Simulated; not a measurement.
# K3Pd: which structure is lowest, part 4 of 4

2 trial structures of K3Pd are relaxed, then compared.

DFT PBE, scalar-relativistic, plane waves, PAW. The steps go on from the part before.

**8. The relaxation (candidate B)**

input.yaml

```yaml
crystal:
  lattice:
    - [8.0916161573, 0.0, 0.0]
    - [-4.0458080787, 7.0075451499, 0.0]
    - [0.0, 0.0, 5.5899362921]
  atoms:
    - { symbol: K, position: [0.8137403954, 0.6274807909, 0.25] }
    - { symbol: K, position: [0.1862596046, 0.8137403954, 0.75] }
    - { symbol: K, position: [0.3725192091, 0.1862596046, 0.25] }
    - { symbol: K, position: [0.1862596046, 0.3725192091, 0.75] }
    - { symbol: K, position: [0.8137403954, 0.1862596046, 0.25] }
    - { symbol: K, position: [0.6274807909, 0.8137403954, 0.75] }
    - { symbol: Pd, position: [0.3333333333, 0.6666666667, 0.25] }
    - { symbol: Pd, position: [0.6666666667, 0.3333333333, 0.75] }
basis:
  ecutwfc: 420
kpoints:
  mp_grid: { grid: [6, 6, 8] }
hamiltonian:
  xc: pbe
scf:
  occupations: { method: gaussian, width: 0.1 }
output:
  forces: true
  stress: true
  eigenvalues: true
  write_density: true
  write_potential: true
  elf: true
  volumetric_format: npy
relax:
  adjacent_minimum: "off"
  f_tol: 0.01
  max_steps: 80
  cell: { stress_tol: 0.05 }
```

Command:

```bash
dft run input.yaml --threads 1 --pin off --max-ram 2560MiB --backend cpu --events-out ev --progress --plain --runs-dir out
```

Log:

```text
Warning: RAYON_NUM_THREADS=1 ignored (pool sized by the plan → 1); use --threads N
Engine: dft, x86_64-unknown-linux-gnu
Pseudopotentials: kind: paw
Pseudopotential: K, paw, valence charge 9, recommended cutoff 420 eV (normal), K.paw
Pseudopotential: Pd, paw, valence charge 18, recommended cutoff 420 eV (normal), Pd.paw
Functional definition: PBE
  parameter kappa = 0.804
  parameter beta = 0.06672455060314922
  exchange = pbe_x(kappa = kappa, mu = beta*pi^2/3)
  correlation = pbe_c(beta = beta)
Crystal: 8 atoms, lattice volume = 316.963 Å³
Basis set: ecut = 420 eV, 6205 PW (Γ), exchange–correlation on 120×120×80 points (8 copies of the dense FFT grid, shifted against one another)
Bands: 54, of which v1, the nominal top of the filled ones, is band 45 counted from 1 (44 counted from 0)
Symmetry: 24 space group operations
Space group: P63/mmc (ITA 194), of the structure as read, at distance tolerance 6.8e-5 Å
k-points: 35 of 288
Non-local potential: K, projectors of the file, l = 0: 3, l = 1: 2, l = 2: 2
Non-local potential: Pd, projectors of the file, l = 0: 2, l = 1: 2, l = 2: 2, l = 3: 1
PAW form: soft (Blöchl's): semilocal exchange-correlation on the pseudo side does not see the compensation charge
PAW one-centre angular grid: K, 110 points (default); XC on 64 Gauss nodes
PAW one-centre angular grid: Pd, 590 points (default); XC on 64 Gauss nodes
Initial density: superposition of atomic densities (neutral atoms: chi_scale 0, normalization atom), corrected by the library's trained network
Initial wavefunctions: pseudopotential atomic-orbital guess
Functional: x = pbe(κ = 0.804, μ = 0.2195149727645171), c = pbe(β = 0.06672455060314922)
SCF iter   1: F=—  HF=-23171.414539 eV  |F-HF|=—  |Δ(HF+E_count)|=         —  Δρ=3.39e-3  dr2=9.33e-2  ethr=1.77e-3  ⟨swp⟩=9.6  Hψ=8157  notcnv=0
preconditioner: auto → Kerker (q_TF=auto, 2.212 Å⁻¹)  [metal: Δε(μ)=0.031 eV  Ē_g=11.201 eV  σ=0.100 eV  W_gap=0.17  n_scr=56 (ndim 8)  ℏωp=16.4 eV  f_vac=0.000  D(μ)=2.96/eV (n_scr^D=8)]
SCF iter   2: F=—  HF=-23171.408050 eV  |F-HF|=—  |Δ(HF+E_count)|=   6.49e-3  Δρ=1.84e-3  dr2=4.52e-2  ethr=1.04e-4  ⟨swp⟩=2.0  Hψ=2570  notcnv=0
SCF iter   3: F=—  HF=-23171.404668 eV  |F-HF|=—  |Δ(HF+E_count)|=   3.38e-3  Δρ=9.84e-4  dr2=2.39e-2  ethr=5.03e-5  ⟨swp⟩=1.8  Hψ=1924  notcnv=0
SCF iter   4: F=—  HF=-23171.400956 eV  |F-HF|=—  |Δ(HF+E_count)|=   3.71e-3  Δρ=5.49e-4  dr2=5.73e-3  ethr=2.66e-5  ⟨swp⟩=1.5  Hψ=1825  notcnv=0
SCF iter   5: F=—  HF=-23171.399849 eV  |F-HF|=—  |Δ(HF+E_count)|=   1.11e-3  Δρ=1.64e-4  dr2=3.45e-4  ethr=6.37e-6  ⟨swp⟩=1.9  Hψ=1918  notcnv=0
SCF iter   6: F=—  HF=-23171.399817 eV  |F-HF|=—  |Δ(HF+E_count)|=   3.18e-5  Δρ=4.00e-5  dr2=1.09e-5  ethr=3.83e-7  ⟨swp⟩=2.5  Hψ=2860  notcnv=0
SCF iter   7: F=—  HF=-23171.400004 eV  |F-HF|=—  |Δ(HF+E_count)|=   1.87e-4  Δρ=1.13e-5  dr2=1.10e-6  ethr=1.21e-8  ⟨swp⟩=2.0  Hψ=2470  notcnv=0
SCF iter   8: F=—  HF=-23171.400004 eV  |F-HF|=—  |Δ(HF+E_count)|=   1.08e-7  Δρ=4.77e-6  dr2=1.11e-7  ethr=1.22e-9  ⟨swp⟩=2.0  Hψ=2892  notcnv=0
SCF iter   9: F=-23171.400004 eV  HF=-23171.400004 eV  |F-HF|=2.80e-10  |Δ(HF+E_count)|=   1.01e-8  Δρ=1.63e-6  dr2=1.56e-8  ethr=1.11e-10  ⟨swp⟩=14.4  Hψ=12266  notcnv=0
SCF 1 converged in 9 iterations: F = -23171.400004 eV  dr2 = 1.56e-8
relax step   1: F+E_penalty+E_count = -23171.40000441 eV  Δ(F+E_penalty+E_count) = +0.000e0 eV  max|allowed force component| = 2.535e-2 eV/Å  Δτ_max = 0.0000 Å  P = +0.274 GPa  Ω = 316.963 Å³  (9 SCF iters, dr2 threshold 1.00e-7 eV, accepted)
Crystal: 8 atoms, lattice volume = 319.831 Å³
Basis set: ecut = 420 eV, 6265 PW (Γ), exchange–correlation on 120×120×80 points (8 copies of the dense FFT grid, shifted against one another)
Initial density: handed on by an earlier stage of this run
Initial wavefunctions: those handed on with the density
iter 1 solved again at ethr=9.85e-6 eV; its pass at ethr=3.10e-3 eV (dr2=8.86e-3 eV) is discarded
SCF iter   1: F=—  HF=-23171.406891 eV  |F-HF|=—  |Δ(HF+E_count)|=         —  Δρ=1.25e-3  dr2=1.09e-2  ethr=9.85e-6  ⟨swp⟩=2.0  Hψ=8177  notcnv=0
preconditioner: auto → Kerker (q_TF=auto, 2.209 Å⁻¹)  [metal: Δε(μ)=0.029 eV  Ē_g=11.191 eV  σ=0.100 eV  W_gap=0.16  n_scr=56 (ndim 8)  ℏωp=16.3 eV  f_vac=0.000  D(μ)=3.34/eV (n_scr^D=8)]
SCF iter   2: F=—  HF=-23171.405402 eV  |F-HF|=—  |Δ(HF+E_count)|=   1.49e-3  Δρ=7.07e-4  dr2=1.09e-3  ethr=9.85e-6  ⟨swp⟩=2.0  Hψ=2331  notcnv=0
SCF iter   3: F=—  HF=-23171.405200 eV  |F-HF|=—  |Δ(HF+E_count)|=   2.02e-4  Δρ=2.06e-4  dr2=3.10e-4  ethr=1.21e-6  ⟨swp⟩=2.0  Hψ=3386  notcnv=0
SCF iter   4: F=—  HF=-23171.405126 eV  |F-HF|=—  |Δ(HF+E_count)|=   7.44e-5  Δρ=6.26e-5  dr2=2.61e-5  ethr=3.45e-7  ⟨swp⟩=2.0  Hψ=2337  notcnv=0
SCF iter   5: F=—  HF=-23171.405304 eV  |F-HF|=—  |Δ(HF+E_count)|=   1.78e-4  Δρ=1.44e-5  dr2=2.23e-6  ethr=2.90e-8  ⟨swp⟩=2.0  Hψ=2348  notcnv=0
SCF iter   6: F=-23171.405303 eV  HF=-23171.405303 eV  |F-HF|=4.05e-9  |Δ(HF+E_count)|=   1.83e-7  Δρ=3.48e-6  dr2=7.33e-8  ethr=3.30e-10  ⟨swp⟩=11.2  Hψ=12917  notcnv=0
SCF 2 converged in 6 iterations: F = -23171.405303 eV  dr2 = 7.33e-8
relax step   2: F+E_penalty+E_count = -23171.40530347 eV  Δ(F+E_penalty+E_count) = -5.299e-3 eV  max|allowed force component| = 1.430e-2 eV/Å  Δτ_max = 0.0003 Å  P = +0.194 GPa  Ω = 319.831 Å³  energy of the carried Pulay correction = -1.270e-4 eV  (6 SCF iters, dr2 threshold 2.97e-7 eV, accepted)
Crystal: 8 atoms, lattice volume = 330.887 Å³
Basis set: ecut = 420 eV, 6445 PW (Γ), exchange–correlation on 120×120×80 points (8 copies of the dense FFT grid, shifted against one another)
iter 1 solved again at ethr=1.94e-4 eV; its pass at ethr=3.10e-3 eV (dr2=1.75e-1 eV) is discarded
SCF iter   1: F=—  HF=-23171.445101 eV  |F-HF|=—  |Δ(HF+E_count)|=         —  Δρ=4.68e-3  dr2=1.75e-1  ethr=1.94e-4  ⟨swp⟩=1.0  Hψ=10082  notcnv=0
preconditioner: auto → Kerker (q_TF=auto, 2.196 Å⁻¹)  [metal: Δε(μ)=0.023 eV  Ē_g=11.197 eV  σ=0.100 eV  W_gap=0.13  n_scr=56 (ndim 8)  ℏωp=16.1 eV  f_vac=0.000  D(μ)=3.34/eV (n_scr^D=8)]
SCF iter   2: F=—  HF=-23171.420666 eV  |F-HF|=—  |Δ(HF+E_count)|=   2.44e-2  Δρ=2.56e-3  dr2=1.93e-2  ethr=1.94e-4  ⟨swp⟩=2.0  Hψ=2308  notcnv=0
SCF iter   3: F=—  HF=-23171.417544 eV  |F-HF|=—  |Δ(HF+E_count)|=   3.12e-3  Δρ=8.46e-4  dr2=9.10e-3  ethr=2.15e-5  ⟨swp⟩=2.0  Hψ=3610  notcnv=0
SCF iter   4: F=—  HF=-23171.415823 eV  |F-HF|=—  |Δ(HF+E_count)|=   1.72e-3  Δρ=3.51e-4  dr2=1.56e-3  ethr=1.01e-5  ⟨swp⟩=2.0  Hψ=2174  notcnv=0
SCF iter   5: F=—  HF=-23171.415455 eV  |F-HF|=—  |Δ(HF+E_count)|=   3.69e-4  Δρ=7.16e-5  dr2=1.22e-4  ethr=1.73e-6  ⟨swp⟩=2.1  Hψ=2327  notcnv=0
SCF iter   6: F=—  HF=-23171.415612 eV  |F-HF|=—  |Δ(HF+E_count)|=   1.57e-4  Δρ=1.68e-5  dr2=3.24e-6  ethr=1.35e-7  ⟨swp⟩=2.0  Hψ=2292  notcnv=0
SCF iter   7: F=—  HF=-23171.415613 eV  |F-HF|=—  |Δ(HF+E_count)|=   6.62e-7  Δρ=8.54e-6  dr2=5.29e-7  ethr=3.60e-9  ⟨swp⟩=2.0  Hψ=2894  notcnv=0
SCF iter   8: F=-23171.415613 eV  HF=-23171.415613 eV  |F-HF|=1.72e-8  |Δ(HF+E_count)|=   4.76e-8  Δρ=2.96e-6  dr2=6.06e-8  ethr=1.90e-10  ⟨swp⟩=13.5  Hψ=12490  notcnv=0
SCF 3 converged in 8 iterations: F = -23171.415613 eV  dr2 = 6.06e-8
relax step   3: F+E_penalty+E_count = -23171.41561278 eV  Δ(F+E_penalty+E_count) = -1.031e-2 eV  max|allowed force component| = 8.433e-3 eV/Å  Δτ_max = 0.0153 Å  P = -0.041 GPa  Ω = 330.887 Å³  energy of the carried Pulay correction = -6.057e-4 eV  (8 SCF iters, dr2 threshold 1.71e-7 eV, accepted)
[... 12 lines left out ...]
relax step   4: F+E_penalty+E_count = -23171.41728728 eV  Δ(F+E_penalty+E_count) = -1.675e-3 eV  max|allowed force component| = 3.600e-2 eV/Å  Δτ_max = 0.0070 Å  P = -0.066 GPa  Ω = 333.021 Å³  energy of the carried Pulay correction = -6.962e-4 eV  (7 SCF iters, dr2 threshold 7.67e-8 eV, accepted)
[... 14 lines left out ...]
relax step   5: F+E_penalty+E_count = -23171.42026731 eV  Δ(F+E_penalty+E_count) = -2.980e-3 eV  max|allowed force component| = 1.034e-2 eV/Å  Δτ_max = 0.0193 Å  P = -0.055 GPa  Ω = 335.556 Å³  energy of the carried Pulay correction = -8.030e-4 eV  (8 SCF iters, dr2 threshold 8.10e-8 eV, accepted)
[... 13 lines left out ...]
relax step   6: F+E_penalty+E_count = -23171.42104558 eV  Δ(F+E_penalty+E_count) = -7.783e-4 eV  max|allowed force component| = 9.239e-4 eV/Å  Δτ_max = 0.0105 Å  P = -0.008 GPa  Ω = 335.929 Å³  energy of the carried Pulay correction = -8.187e-4 eV  (8 SCF iters, dr2 threshold 1.93e-8 eV, accepted)
Initial wavefunctions: pseudopotential atomic-orbital guess (no wavefunctions were taken with the density)
iter 1 solved again at ethr=2.40e-7 eV; its pass at ethr=3.10e-3 eV (dr2=2.16e-4 eV) is discarded
SCF iter   1: F=—  HF=-23171.420549 eV  |F-HF|=—  |Δ(HF+E_count)|=         —  Δρ=1.32e-4  dr2=2.02e-6  ethr=2.40e-7  ⟨swp⟩=3.1  Hψ=12452  notcnv=0
preconditioner: auto → Kerker (q_TF=auto, 2.191 Å⁻¹)  [metal: Δε(μ)=0.038 eV  Ē_g=11.142 eV  σ=0.100 eV  W_gap=0.21  n_scr=56 (ndim 8)  ℏωp=16.0 eV  f_vac=0.000  D(μ)=3.20/eV (n_scr^D=8)]
SCF iter   2: F=—  HF=-23171.421235 eV  |F-HF|=—  |Δ(HF+E_count)|=   6.86e-4  Δρ=6.67e-5  dr2=5.22e-7  ethr=2.24e-9  ⟨swp⟩=2.0  Hψ=3026  notcnv=0
SCF iter   3: F=—  HF=-23171.421591 eV  |F-HF|=—  |Δ(HF+E_count)|=   3.55e-4  Δρ=1.49e-5  dr2=2.25e-7  ethr=5.80e-10  ⟨swp⟩=2.0  Hψ=3410  notcnv=0
SCF iter   4: F=—  HF=-23171.421604 eV  |F-HF|=—  |Δ(HF+E_count)|=   1.30e-5  Δρ=2.46e-6  dr2=6.98e-9  ethr=2.50e-10  ⟨swp⟩=2.0  Hψ=2346  notcnv=0
SCF iter   5: F=—  HF=-23171.421604 eV  |F-HF|=—  |Δ(HF+E_count)|=   4.01e-7  Δρ=4.08e-7  dr2=1.85e-9  ethr=7.75e-12  ⟨swp⟩=2.0  Hψ=2347  notcnv=0
SCF iter   6: F=—  HF=-23171.421604 eV  |F-HF|=—  |Δ(HF+E_count)|=  7.53e-10  Δρ=1.38e-7  dr2=1.70e-10  ethr=2.06e-12  ⟨swp⟩=2.0  Hψ=2346  notcnv=0
SCF iter   7: F=-23171.421604 eV  HF=-23171.421604 eV  |F-HF|=0.00e0  |Δ(HF+E_count)|=  9.82e-11  Δρ=4.13e-8  dr2=1.34e-11  ethr=1.00e-12  ⟨swp⟩=7.9  Hψ=9366  notcnv=0
SCF 7 converged in 7 iterations: F = -23171.421604 eV  dr2 = 1.34e-11
relax step   7: F+E_penalty+E_count = -23171.42160394 eV  Δ(F+E_penalty+E_count) = -5.584e-4 eV  max|allowed force component| = 9.107e-4 eV/Å  Δτ_max = 0.0000 Å  P = -0.008 GPa  Ω = 335.929 Å³  stress off target by 1.37e-2 GPa  SCF on the basis re-selected at this cell (its energy is not comparable with the rows above)  (7 SCF iters)
basis re-selected at this cell: Δ(F+E_penalty+E_count) = -5.584e-4 eV, ΔP = +0.001 GPa vs the last step (what re-selecting the basis moved, of the pressure what is left beyond the Pulay correction that the steps carried, after the strain that the cell walked since its last selection, with what the two solves' SCF thresholds leave and, on support functions, any second-order correction that the steps lacked; it is no measure of the basis error at this ecutwfc). This SCF's stress stands 1.37e-2 GPa from its target on what of the cell is left free (relax.cell.stress_tol is 5.00e-2 GPa) and its largest allowed force component is 9.11e-4 eV/Å (relax.f_tol is 1.00e-2 eV/Å): within both
SCF converged after 7 iterations
Free energy (F): -23171.421604 eV
Harris-Foulkes:  -23171.421604 eV  (|F-HF|=0.00e0)
Internal energy: -23171.405610 eV  (E = F + TS)
E sigma→0 (E₀):  -23171.413607 eV
Entropy (-TS):   -0.015993 eV (-1.999 meV/atom)
Fermi energy:    4.554997 eV
--- Per-component energies (eV) ---
  E_band       = -1471.246942
  E_kinetic    = 2556.372068
  E_local      = -11296.773868  (includes V_loc(G=0)·N_el)
  E_nonlocal   = 514.450491
  E_hartree    = 4500.282994
  E_xc         = -1143.313714
  E_vxc        = -1405.364032  (∫ρ·V_xc dr)
  E_paw        = -12196.039705  (= ΣΔE_a)
  E_vpaw       = -840.497762  (= ΣTr[D̂ρ^β])
  E_aug_tail   = 0.000391  (compensation charges beyond the density's cutoff)
  E_ewald      = -6106.384267
  E_smearing   = -0.015993  (= −TS)
  E_closure    = 0.000000  (closes the sum)
  Σ components = -23171.421604   (vs F -23171.421604, Δ=0.00e0)
--- Forces (eV/Å), atoms counted from 1 ---
  atom   1  K     -0.00000000     0.00091068     0.00000000
  atom   2  K     -0.00078867     0.00045534     0.00000000
  atom   3  K     -0.00078867    -0.00045534     0.00000000
  atom   4  K      0.00000000    -0.00091068     0.00000000
  atom   5  K      0.00078867    -0.00045534     0.00000000
  atom   6  K      0.00078867     0.00045534     0.00000000
  atom   7  Pd     0.00000000     0.00000000     0.00000000
  atom   8  Pd     0.00000000    -0.00000000     0.00000000
  max |Σ_I F_I| component: 4.68e-18 eV/Å
--- Stress (GPa, compression-positive) ---
       -0.004485       0.000000       0.000000
        0.000000      -0.004485       0.000000
        0.000000       0.000000      -0.013665
  P = ⅓ Tr σ = -0.0075 GPa (-0.075 kbar)
--- Band table (eV; the first three rows and the last of 35) ---
  k-point 0: bands = ["-78.3552", "-78.3552", "-44.1650", "-44.1650", "-44.1076", "-44.1076", "-44.1076", "-44.1076", "-27.2191", "-27.1879", "-27.1879", "-27.1870", "-27.1724", "-27.1724", "-10.9083", "-10.8183", "-10.7870", "-10.7870", "-10.7806", "-10.7643", "-10.7643", "-10.7163", "-10.6973", "-10.6973", "-10.6111", "-10.6111", "-10.6076", "-10.6076", "-10.5899", "-10.5846", "-10.5846", "-10.5650", "1.7449", "2.9162", "3.0376", "3.1176", "3.1176", "3.1702", "3.1702", "3.1800", "3.1800", "3.2020", "3.2020", "3.6018", "4.6811", "5.1392", "5.1392", "5.2617", "5.2617", "6.7224", "6.9859", "7.5881", "7.5881", "7.6038"]
  k-point 1: bands = ["-78.3552", "-78.3552", "-44.1650", "-44.1650", "-44.1076", "-44.1076", "-44.1076", "-44.1076", "-27.2178", "-27.1881", "-27.1873", "-27.1873", "-27.1730", "-27.1730", "-10.9058", "-10.8314", "-10.7973", "-10.7973", "-10.7713", "-10.7713", "-10.7650", "-10.7106", "-10.6821", "-10.6821", "-10.6115", "-10.6115", "-10.6107", "-10.6107", "-10.5977", "-10.5804", "-10.5804", "-10.5708", "1.8425", "2.9399", "3.0508", "3.0841", "3.0841", "3.1602", "3.1602", "3.2043", "3.2043", "3.2124", "3.2124", "3.6145", "4.6924", "5.2178", "5.2178", "5.3596", "5.3596", "6.3131", "6.7438", "7.3700", "7.5464", "7.5464"]
  k-point 2: bands = ["-78.3552", "-78.3552", "-44.1650", "-44.1650", "-44.1076", "-44.1076", "-44.1076", "-44.1076", "-27.2142", "-27.1915", "-27.1856", "-27.1856", "-27.1746", "-27.1746", "-10.8992", "-10.8505", "-10.8139", "-10.8139", "-10.7885", "-10.7885", "-10.7383", "-10.6943", "-10.6514", "-10.6514", "-10.6188", "-10.6146", "-10.6146", "-10.6124", "-10.6124", "-10.5873", "-10.5762", "-10.5762", "2.1253", "2.9974", "3.0480", "3.0480", "3.0835", "3.1275", "3.1275", "3.2185", "3.2185", "3.2470", "3.2470", "3.6227", "4.7180", "5.4389", "5.4389", "5.5547", "5.6356", "5.6356", "6.5279", "6.8913", "7.3203", "7.3203"]
  k-point 34: bands = ["-78.3552", "-78.3552", "-44.1650", "-44.1650", "-44.1076", "-44.1076", "-44.1076", "-44.1076", "-27.2020", "-27.2020", "-27.1808", "-27.1808", "-27.1800", "-27.1800", "-10.8491", "-10.8491", "-10.8150", "-10.8150", "-10.7671", "-10.7671", "-10.7368", "-10.7368", "-10.6967", "-10.6967", "-10.6833", "-10.6833", "-10.5821", "-10.5821", "-10.5705", "-10.5705", "-10.5629", "-10.5629", "3.0383", "3.0383", "3.0756", "3.0756", "3.1379", "3.1379", "3.2174", "3.2174", "3.2392", "3.2392", "3.5127", "3.5127", "4.5743", "4.5743", "4.7049", "4.7049", "6.3739", "6.3739", "6.6096", "6.6096", "7.2363", "7.2363"]
--- Relaxed structure (6 steps of the walk, 6 accepted, 1 SCFs on fresh bases) ---
  F+E_penalty+E_count = -23171.42160394 eV   max|allowed force component| = 9.107e-4 eV/Å   (the final SCF, on the basis selected at the relaxed cell)
  cell:  # Å, volume = 335.9288 Å³
    - [8.470300223892863, 3.021865837249829e-11, 0.0]
    - [-4.235150111972603, 7.33549517155713, 0.0]
    - [0.0, 0.0, 5.406534974528165]
  atoms:
    - { symbol: K, position: [0.8110512868122144, 0.6221025736244284, 0.24999999999999994] }
    - { symbol: K, position: [0.18894871318778578, 0.8110512868122143, 0.7499999999999999] }
    - { symbol: K, position: [0.37789742637557144, 0.1889487131877856, 0.24999999999999994] }
    - { symbol: K, position: [0.18894871318778572, 0.3778974263755714, 0.7499999999999999] }
    - { symbol: K, position: [0.8110512868122143, 0.1889487131877856, 0.24999999999999994] }
    - { symbol: K, position: [0.6221025736244288, 0.8110512868122143, 0.7499999999999999] }
    - { symbol: Pd, position: [0.33333333333333337, 0.6666666666666666, 0.24999999999999994] }
    - { symbol: Pd, position: [0.6666666666666667, 0.33333333333333326, 0.7499999999999999] }
```

It took 81 s on 1 thread of AMD EPYC 9B45 (Zen 5), shared host; peak memory 0.83 GiB.

The steps of the relaxation:

```csv
step,energy from step 1 (eV/cell),largest force component (eV/Å),pressure (GPa),volume (Å³)
1,0.0000,0.0253,0.27,316.96
2,-0.0053,0.0143,0.19,319.83
3,-0.0156,0.0084,-0.04,330.89
4,-0.0173,0.0360,-0.07,333.02
5,-0.0203,0.0103,-0.05,335.56
6,-0.0210,0.0009,-0.01,335.93
7,-0.0216,0.0009,-0.01,335.93
```

Step 1 is the start. Step 7 repeats the geometry before it on a plane-wave basis chosen anew for that cell, so its energy need not be comparable with the rows above.

|  | before | after | change |
| --- | --- | --- | --- |
| a (Å) | 8.092 | 8.470 | +4.7 % |
| b (Å) | 8.092 | 8.470 | +4.7 % |
| c (Å) | 5.590 | 5.407 | -3.3 % |
| volume (Å³/atom) | 39.62 | 41.99 | +6.0 % |
| shortest distance (Å) | 3.473 | 3.434 | -1.1 % |
| space group (0.01 Å) | P6_3/mmc | P6_3/mmc | same |

The run keeps the 24 symmetry operations of the start, so it could not have lowered the symmetry.

Density in a lattice plane of the grid's cell (edges 8.47 and 8.47 Å, at 0.250 of the third edge), which holds K and Pd.

Ten even steps from ' ' (0.02 e/Å³) to '@' (13.43 e/Å³):
```
                                                
                                                
                                                
                                                
                ::==::                          
            ..++@@%%--                ......    
            --%%@@##..              ..::--::    
            --**==..                ::--::..    
              ..                    ..::..      
                                                
                                                
                                                
                                                
                                                
                  ::::..              ..::::    
                ::----..            ..----::    
              ..::::..            ..::--::..    
              ......                ....        
                                                
                                                
```
Columns run along the first of these edges and rows up along the second, over one cell in 24 and 20 even steps from the bottom left corner. Atoms in the plane (fractional): K at (0.81, 0.62), K at (0.38, 0.19), K at (0.81, 0.19), Pd at (0.33, 0.67).

ELF in the same plane.

Ten even steps from '0' (0.02) to '9' (0.88):
```
764200000122221000002567
333321223332332211233322
002233332222233332210000
001233322332223331000111
001332245554223310147874
001322454463233101799996
002323543552231017987995
013224555522320059978971
023223443223210169999720
123222222232100058885100
012333333210000012210000
002333321000000000000000
001233200134300000002441
001221004899730000279985
001210169999830003899996
003200599689710028977994
034101898899300069989950
364102899983000169999510
774001577410000037762003
874100000000100000000147
```
Columns run along the first of these edges and rows up along the second, over one cell in 24 and 20 even steps from the bottom left corner. Atoms in the plane (fractional): K at (0.81, 0.62), K at (0.38, 0.19), K at (0.81, 0.19), Pd at (0.33, 0.67).

Both are smooth fields of the valence electrons: close to the nuclei they are not physical.

The highest ELF values outside the cores: 0.81 between the atoms, 3.1 Å from K.

**9. Results**

What follows sums up all 4 parts. Changes of volume or cell count from the first structure of part 1.

Formation energies count from the elements, computed with the same settings in runs not shown here.

Rows marked E are candidates relaxed earlier by the same steps.

| candidate | start | space group at the end | atoms | volume (Å³/atom) | energy above the lowest (meV/atom) | gap on the mesh (eV) | formation energy (eV/atom) |
| --- | --- | --- | --- | --- | --- | --- | --- |
| B | Ni3Sn (D0_19) type (P6_3/mmc, No. 194) | P6_3/mmc | 8 | 41.99 | 0.0 | 0.00 | +0.124 |
| A | TiAl3 (D0_22) type (I4/mmm, No. 139) | Fm-3m | 4 | 38.78 | 45.4 | 0.00 | +0.170 |
| E2 | A15 type (Pm-3n, No. 223) | Pm-3n | 8 | 39.26 | 53.6 | 0.00 | +0.178 |
| E1 | structure listed in a database for this formula (Pm-3m, No. 221) | Pm-3m | 4 | 40.36 | 78.6 | 0.00 | +0.203 |

What this shows: The lowest is B, in P6_3/mmc; A follows 45 meV/atom higher. The ranking holds among these candidates alone. Candidate A ended in another space group than at the start: I4/mmm to Fm-3m. The lowest formation energy here, +0.12 eV/atom, is positive, so the elements lie lower than the structures tried; another structure of the compound can lie lower.
